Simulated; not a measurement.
# PbF4: a line through a two-coordinate scan

Aim: follow the energy of PbF4 (I4/mmm, No. 139; 5 atoms in the cell) along one coordinate, c/a of the conventional cell at fixed volume, with the other held at shift of F2 along [0 0 1] = −0.159 Å.

Computed with an electronic-structure code (DFT PBE+D3(BJ), scalar-relativistic, plane waves, PAW, unless a step's input says otherwise).

17 further runs of the same task are left out: 17 set aside as unsound or not needed.

**1. Starting point**

Symmetry: I4/mmm, No. 139, tetragonal system. The conventional cell has a = 4.354 Å, b = 4.354 Å, c = 8.237 Å, α = 90.00°, β = 90.00°, γ = 90.00°. Around Pb (site symmetry 4/mmm) lie 6 F at 1.99 to 2.18 Å. F (site symmetry 4mm) is surrounded by 1 Pb at 1.99 Å. F (site symmetry mmm) is surrounded by 2 Pb at 2.18 Å.

As a file:

```
Pb F
1.0
    -2.17725    2.17725    4.11843
     2.17725   -2.17725    4.11843
     2.17725    2.17725   -4.11843
Pb F
1 4
Direct
  0.00000 0.00000 0.00000
  0.24169 0.24169 0.00000
  0.75831 0.75831 0.00000
  0.50000 0.00000 0.50000
  0.00000 0.50000 0.50000
```

This cell was relaxed beforehand with the same method: volume 15.62 Å³/atom, gap on the mesh 1.99 eV.

**2. What is varied**

Atoms count from 1 in the order of the input.

The energy is mapped over a free internal coordinate and the cell.

First coordinate, shift of F2 along [0 0 1], its symmetry partners moved as symmetry demands (measured in the relaxed cell): 7 values from −0.239 Å. Second coordinate, c/a of the conventional cell at fixed volume: 7 values from 1.740 to 2.043.

Nothing else is relaxed (all other coordinates fixed). Energies count from the relaxed crystal. Points are written as (first, second).

**3. Grid point (−0.159 Å, 1.740)**

Contents of input.yaml:

```yaml
crystal:
  lattice:
    - [-2.2385893289, 2.2385893289, 3.8958170091]
    - [2.2385893289, -2.2385893289, 3.8958170091]
    - [2.2385893289, 2.2385893289, -3.8958170091]
  atoms:
    - { symbol: Pb, position: [0.0, 0.0, 0.0] }
    - { symbol: F, position: [0.222348002, 0.222348002, 0.0] }
    - { symbol: F, position: [0.777651998, 0.777651998, 0.0] }
    - { symbol: F, position: [0.5, 0.0, 0.5] }
    - { symbol: F, position: [0.0, 0.5, 0.5] }
basis:
  ecutwfc: 520.0
kpoints:
  mp_grid: { grid: [10, 10, 10] }
hamiltonian:
  xc: pbe
  dispersion: d3bj
scf:
  occupations: { method: gaussian, width: 0.05 }
output:
  forces: true
  stress: true
  eigenvalues: true
```

The run is started by

```console
$ dft run input.yaml --threads 1 --pin off --max-ram 2048MiB --backend cpu --events-out ev --progress --plain --runs-dir out
```

What it wrote, shortened:

```text
Warning: RAYON_NUM_THREADS=1 ignored (pool sized by the plan → 1); use --threads N
[...]
Pseudopotentials: kind: paw
Pseudopotential: Pb, paw, valence charge 14, recommended cutoff 420 eV (normal), Pb.paw
Pseudopotential: F, paw, valence charge 7, recommended cutoff 420 eV (normal), F.paw
Functional definition: PBE
[...]
Crystal: 5 atoms, lattice volume = 78.092 Å³
Basis set: ecut = 520 eV, 2147 PW (Γ), exchange–correlation on 80×80×80 points (8 copies of the dense FFT grid, shifted against one another)
Bands: 26, of which v1, the nominal top of the filled ones, is band 21 counted from 1 (20 counted from 0)
Symmetry: 16 space group operations
Space group: I4/mmm (ITA 139), of the structure as read, at distance tolerance 4.3e-5 Å
k-points: 102 of 1000
[...]
SCF iter   1: F=—  HF=-15136.490992 eV  |F-HF|=—  |Δ(HF+E_count)|=         —  Δρ=5.17e-3  dr2=7.57e-3  ethr=1.77e-3  ⟨swp⟩=6.6  Hψ=13797  notcnv=0
[...]
SCF iter   7: F=-15136.492641 eV  HF=-15136.492641 eV  |F-HF|=2.11e-9  |Δ(HF+E_count)|=   6.77e-8  Δρ=3.31e-6  dr2=3.10e-9  ethr=2.38e-10  ⟨swp⟩=7.1  Hψ=12399  notcnv=0
[...]
SCF converged after 7 iterations
Free energy (F): -15136.492641 eV
[...]
E sigma→0 (E₀):  -15136.492641 eV
Fermi energy:    3.068121 eV
[...]
--- Forces (eV/Å), atoms counted from 1 ---
  atom   1  Pb    -0.00000000     0.00000000    -0.00000000
  atom   2  F      0.00000000     0.00000000     9.19872137
  atom   3  F      0.00000000     0.00000000    -9.19872137
  atom   4  F      0.00000000     0.00000000     0.00000000
  atom   5  F      0.00000000     0.00000000     0.00000000
[...]
--- Stress (GPa, compression-positive) ---
       -2.197140       0.000000       0.000000
        0.000000      -2.197140       0.000000
        0.000000       0.000000      65.960819
  P = ⅓ Tr σ = 20.5222 GPa (205.222 kbar)
--- Band table (eV; the first three rows and the last of 102) ---
  k-point 0: bands = ["-22.3614", "-20.6262", "-18.6152", "-18.4890", "-13.2481", "-13.2481", "-12.7879", "-12.2282", "-12.0506", "-3.5944", "-2.8079", "-2.1884", "-2.1884", "-0.7514", "-0.7514", "-0.5094", "-0.5094", "0.6921", "0.7573", "0.7878", "0.7878", "4.9390", "12.1915", "13.0051", [...]
[...]
```

Run time: 16 s. Hardware: 1 thread of Arm Neoverse V1, shared host; peak memory 0.49 GiB.

Energy on the map's scale: 388 meV/atom.

**4. Point (−0.159 Å, 1.791)**

Changes to input.yaml since step 3:

```diff
@@ -2,5 +2,5 @@
   lattice:
-    - [-2.2385893289, 2.2385893289, 3.8958170091]
-    - [2.2385893289, -2.2385893289, 3.8958170091]
-    - [2.2385893289, 2.2385893289, -3.8958170091]
+    - [-2.2173871413, 2.2173871413, 3.970675154]
+    - [2.2173871413, -2.2173871413, 3.970675154]
+    - [2.2173871413, 2.2173871413, -3.970675154]
   atoms:
```

The run is started by

```console
$ dft run input.yaml --threads 1 --pin off --max-ram 2048MiB --backend cpu --events-out ev --progress --plain --runs-dir out
```

What it wrote, shortened:

```text
Warning: RAYON_NUM_THREADS=1 ignored (pool sized by the plan → 1); use --threads N
[...]
Pseudopotentials: kind: paw
Pseudopotential: Pb, paw, valence charge 14, recommended cutoff 420 eV (normal), Pb.paw
Pseudopotential: F, paw, valence charge 7, recommended cutoff 420 eV (normal), F.paw
Functional definition: PBE
[...]
Crystal: 5 atoms, lattice volume = 78.092 Å³
Basis set: ecut = 520 eV, 2099 PW (Γ), exchange–correlation on 80×80×80 points (8 copies of the dense FFT grid, shifted against one another)
Bands: 26, of which v1, the nominal top of the filled ones, is band 21 counted from 1 (20 counted from 0)
Symmetry: 16 space group operations
Space group: I4/mmm (ITA 139), of the structure as read, at distance tolerance 4.3e-5 Å
k-points: 102 of 1000
[...]
SCF iter   1: F=—  HF=-15137.059584 eV  |F-HF|=—  |Δ(HF+E_count)|=         —  Δρ=4.27e-3  dr2=4.56e-3  ethr=1.77e-3  ⟨swp⟩=6.4  Hψ=13797  notcnv=0
[...]
SCF iter   7: F=-15137.061404 eV  HF=-15137.061404 eV  |F-HF|=1.40e-9  |Δ(HF+E_count)|=   7.43e-8  Δρ=3.20e-6  dr2=2.63e-9  ethr=2.38e-10  ⟨swp⟩=7.1  Hψ=12367  notcnv=0
[...]
SCF converged after 7 iterations
Free energy (F): -15137.061404 eV
[...]
E sigma→0 (E₀):  -15137.061404 eV
Fermi energy:    2.850004 eV
[...]
--- Forces (eV/Å), atoms counted from 1 ---
  atom   1  Pb    -0.00000000     0.00000000     0.00000000
  atom   2  F     -0.00000000     0.00000000     7.35049529
  atom   3  F      0.00000000    -0.00000000    -7.35049529
  atom   4  F      0.00000000     0.00000000     0.00000000
  atom   5  F      0.00000000     0.00000000     0.00000000
[...]
--- Stress (GPa, compression-positive) ---
       -0.996861       0.000000       0.000000
        0.000000      -0.996861       0.000000
        0.000000       0.000000      53.644477
  P = ⅓ Tr σ = 17.2169 GPa (172.169 kbar)
--- Band table (eV; the first three rows and the last of 102) ---
[... band rows left out ...]
[...]
```

It took 16 s on 1 thread of Arm Neoverse V1, shared host; peak memory 0.5 GiB.

That is 275 meV/atom from the zero.

**5. Point (−0.159 Å, 1.841)**

Changes to input.yaml since step 4:

```diff
@@ -2,5 +2,5 @@
   lattice:
-    - [-2.2173871413, 2.2173871413, 3.970675154]
-    - [2.2173871413, -2.2173871413, 3.970675154]
-    - [2.2173871413, 2.2173871413, -3.970675154]
+    - [-2.1969660373, 2.1969660373, 4.0448341713]
+    - [2.1969660373, -2.1969660373, 4.0448341713]
+    - [2.1969660373, 2.1969660373, -4.0448341713]
   atoms:
@@ -24 +24,5 @@
   eigenvalues: true
+  write_density: true
+  write_potential: true
+  elf: true
+  volumetric_format: npy
```

The run is started by

```console
$ dft run input.yaml --threads 1 --pin off --max-ram 2048MiB --backend cpu --events-out ev --progress --plain --runs-dir out
```

What it wrote, shortened:

```text
Warning: RAYON_NUM_THREADS=1 ignored (pool sized by the plan → 1); use --threads N
[...]
Pseudopotentials: kind: paw
Pseudopotential: Pb, paw, valence charge 14, recommended cutoff 420 eV (normal), Pb.paw
Pseudopotential: F, paw, valence charge 7, recommended cutoff 420 eV (normal), F.paw
Functional definition: PBE
[...]
Crystal: 5 atoms, lattice volume = 78.092 Å³
Basis set: ecut = 520 eV, 2075 PW (Γ), exchange–correlation on 80×80×80 points (8 copies of the dense FFT grid, shifted against one another)
Bands: 26, of which v1, the nominal top of the filled ones, is band 21 counted from 1 (20 counted from 0)
Symmetry: 16 space group operations
Space group: I4/mmm (ITA 139), of the structure as read, at distance tolerance 4.3e-5 Å
k-points: 102 of 1000
[...]
SCF iter   1: F=—  HF=-15137.496783 eV  |F-HF|=—  |Δ(HF+E_count)|=         —  Δρ=3.56e-3  dr2=2.89e-3  ethr=1.77e-3  ⟨swp⟩=6.4  Hψ=13643  notcnv=0
[...]
SCF iter   6: F=-15137.498687 eV  HF=-15137.498687 eV  |F-HF|=8.50e-8  |Δ(HF+E_count)|=   1.16e-7  Δρ=1.93e-5  dr2=9.82e-8  ethr=2.38e-10  ⟨swp⟩=13.5  Hψ=23639  notcnv=0
[...]
SCF converged after 6 iterations
Free energy (F): -15137.498687 eV
[...]
E sigma→0 (E₀):  -15137.498687 eV
Fermi energy:    2.662241 eV
[...]
--- Forces (eV/Å), atoms counted from 1 ---
  atom   1  Pb    -0.00000000     0.00000000     0.00000000
  atom   2  F      0.00000000     0.00000000     5.77381186
  atom   3  F     -0.00000000    -0.00000000    -5.77381186
  atom   4  F     -0.00000000     0.00000000     0.00000000
  atom   5  F      0.00000000    -0.00000000    -0.00000000
[...]
--- Stress (GPa, compression-positive) ---
        0.312640       0.000000       0.000000
        0.000000       0.312640      -0.000000
        0.000000      -0.000000      42.789908
  P = ⅓ Tr σ = 14.4717 GPa (144.717 kbar)
--- Band table (eV; the first three rows and the last of 102) ---
[... band rows left out ...]
[...]
```

Run time: 23 s. Hardware: 1 thread of Arm Neoverse V1, shared host; peak memory 0.49 GiB.

Axes a, b and c in the maps are those of this run's conventional cell (a, b, c = 4.394, 4.394, 8.090 Å).

Density in a lattice plane of the grid's cell (edges 4.39 and 8.09 Å, at 0.000 of the third edge), which holds Pb and F.

Ten even steps from '0' (0.00 e/Å³) to '9' (14.05 e/Å³):
```
43100024200013
10000000000000
11000000000001
74100000000014
74100000000004
10000000000000
00000000000000
00000000000000
00000024200000
00000169610000
00000024200000
00000000000000
00000000000000
10000000000000
74000000000014
74100000000014
11000000000001
10000000000000
43100024200013
75200159510025
```
Columns run along the first of these edges and rows up along the second, over one cell in 14 and 20 even steps from the bottom left corner. Atoms in the plane (fractional): Pb at (0.00, 0.00), F at (0.00, 0.22), F at (0.00, 0.78), F at (0.50, 0.50), F at (0.50, 0.00).

ELF in the same plane.

Ten even steps from ' ' (0.00) to '@' (0.82):
```
  ..--::::%%@@@@@@%%::::--..
::--::....==%%@@%%==....::::
####++::    ::--::    ::++##
++%%@@**..          ..**@@%%
##@@@@##::          ::##@@@@
@@@@##--              --##@@
====::    ..::--::..    ::==
        ::**%%@@%%**::      
      ::**@@@@@@@@@@**::    
      --##@@%%==%%@@##--    
      ::**@@@@@@@@@@**::    
        ::**%%@@%%**::      
====::    ..::--::..    ::==
@@@@##--              --##@@
##@@@@##::          ::##@@@@
++%%@@**..          ..**@@%%
####++::    ::--::    ::++##
::::::....==%%@@%%==....::--
  ..--::::%%@@@@@@%%::::--..
    ::----%%##==##%%----::  
```
Columns run along the first of these edges and rows up along the second, over one cell in 14 and 20 even steps from the bottom left corner. Atoms in the plane (fractional): Pb at (0.00, 0.00), F at (0.00, 0.22), F at (0.00, 0.78), F at (0.50, 0.50), F at (0.50, 0.00).

Both are smooth fields of the valence electrons: close to the nuclei they are not physical.

The highest ELF values outside the cores: 0.84 beside F, off the lines to its neighbours, 0.6 Å from F; 0.83 in the shell around F, 0.6 Å from F.

Energy on the map's scale: 187 meV/atom.

**6. Changed: xc pbesol, scf.algorithm density_mixing, ecutwfc left out**

Changes to input.yaml since step 5:

```diff
@@ -11,4 +11,2 @@
     - { symbol: F, position: [0.0, 0.5, 0.5] }
-basis:
-  ecutwfc: 520.0
 kpoints:
@@ -16,3 +14,3 @@
 hamiltonian:
-  xc: pbe
+  xc: pbesol
   dispersion: d3bj
@@ -20,9 +18,6 @@
   occupations: { method: gaussian, width: 0.05 }
+  algorithm: density_mixing
 output:
   forces: true
+  eigenvalues: true
   stress: true
-  eigenvalues: true
-  write_density: true
-  write_potential: true
-  elf: true
-  volumetric_format: npy
```

The run is started by

```console
$ dft run input.yaml --threads 1 --pin off --max-ram 2048MiB --backend cpu --events-out ev --progress --plain --runs-dir out
```

What it wrote, shortened:

```text
Warning: RAYON_NUM_THREADS=1 ignored (pool sized by the plan → 1); use --threads N
[...]
Pseudopotentials: kind: paw
Pseudopotential: Pb, paw, valence charge 14, recommended cutoff 420 eV (normal), Pb.paw
Pseudopotential: F, paw, valence charge 7, recommended cutoff 420 eV (normal), F.paw
Functional definition: PBEsol
[...]
Crystal: 5 atoms, lattice volume = 78.092 Å³
Basis set: ecut = 420 eV, 1557 PW (Γ), exchange–correlation on 72×72×72 points (8 copies of the dense FFT grid, shifted against one another)
Bands: 26, of which v1, the nominal top of the filled ones, is band 21 counted from 1 (20 counted from 0)
Symmetry: 16 space group operations
Space group: I4/mmm (ITA 139), of the structure as read, at distance tolerance 4.3e-5 Å
k-points: 102 of 1000
[...]
SCF iter   1: F=—  HF=-14954.328127 eV  |F-HF|=—  |Δ(HF+E_count)|=         —  Δρ=1.37e-2  dr2=8.46e-2  ethr=1.77e-3  ⟨swp⟩=6.3  Hψ=13736  notcnv=0
[...]
SCF iter   7: F=-14954.304584 eV  HF=-14954.304584 eV  |F-HF|=1.87e-8  |Δ(HF+E_count)|=   9.97e-8  Δρ=8.56e-6  dr2=3.26e-8  ethr=2.38e-10  ⟨swp⟩=6.2  Hψ=12266  notcnv=0
[...]
SCF converged after 7 iterations
Free energy (F): -14954.304584 eV
[...]
E sigma→0 (E₀):  -14954.304584 eV
Fermi energy:    2.543640 eV
[...]
--- Forces (eV/Å), atoms counted from 1 ---
  atom   1  Pb    -0.00000000     0.00000000     0.00000000
  atom   2  F      0.00000000     0.00000000     5.23334564
  atom   3  F     -0.00000000    -0.00000000    -5.23334564
  atom   4  F     -0.00000000     0.00000000     0.00000000
  atom   5  F      0.00000000    -0.00000000    -0.00000000
[...]
--- Stress (GPa, compression-positive) ---
       -2.420435       0.000000       0.000000
        0.000000      -2.420435      -0.000000
        0.000000      -0.000000      38.399411
  P = ⅓ Tr σ = 11.1862 GPa (111.862 kbar)
--- Band table (eV; the first three rows and the last of 102) ---
[... band rows left out ...]
[...]
```

It took 11 s on 1 thread of Arm Neoverse V1, shared host; peak memory 0.44 GiB.

```tsv
run	ending	energy change	pressure (GPa)	gap (eV)	force (eV/Å)	cycles	time
step 5	converged	-	14.5	3.49	5.77	6	23 s
variant	converged	not comparable	11.2	3.44	5.23	7	11 s
```

Total energies don't compare across a change of functional; the pressure goes from 14.5 to 11.2 GPa, the gap on the mesh goes from 3.49 to 3.44 eV and the largest force goes from 5.77 to 5.23 eV/Å. The cutoff changed too.

(Part 1 of 2 ends here.)
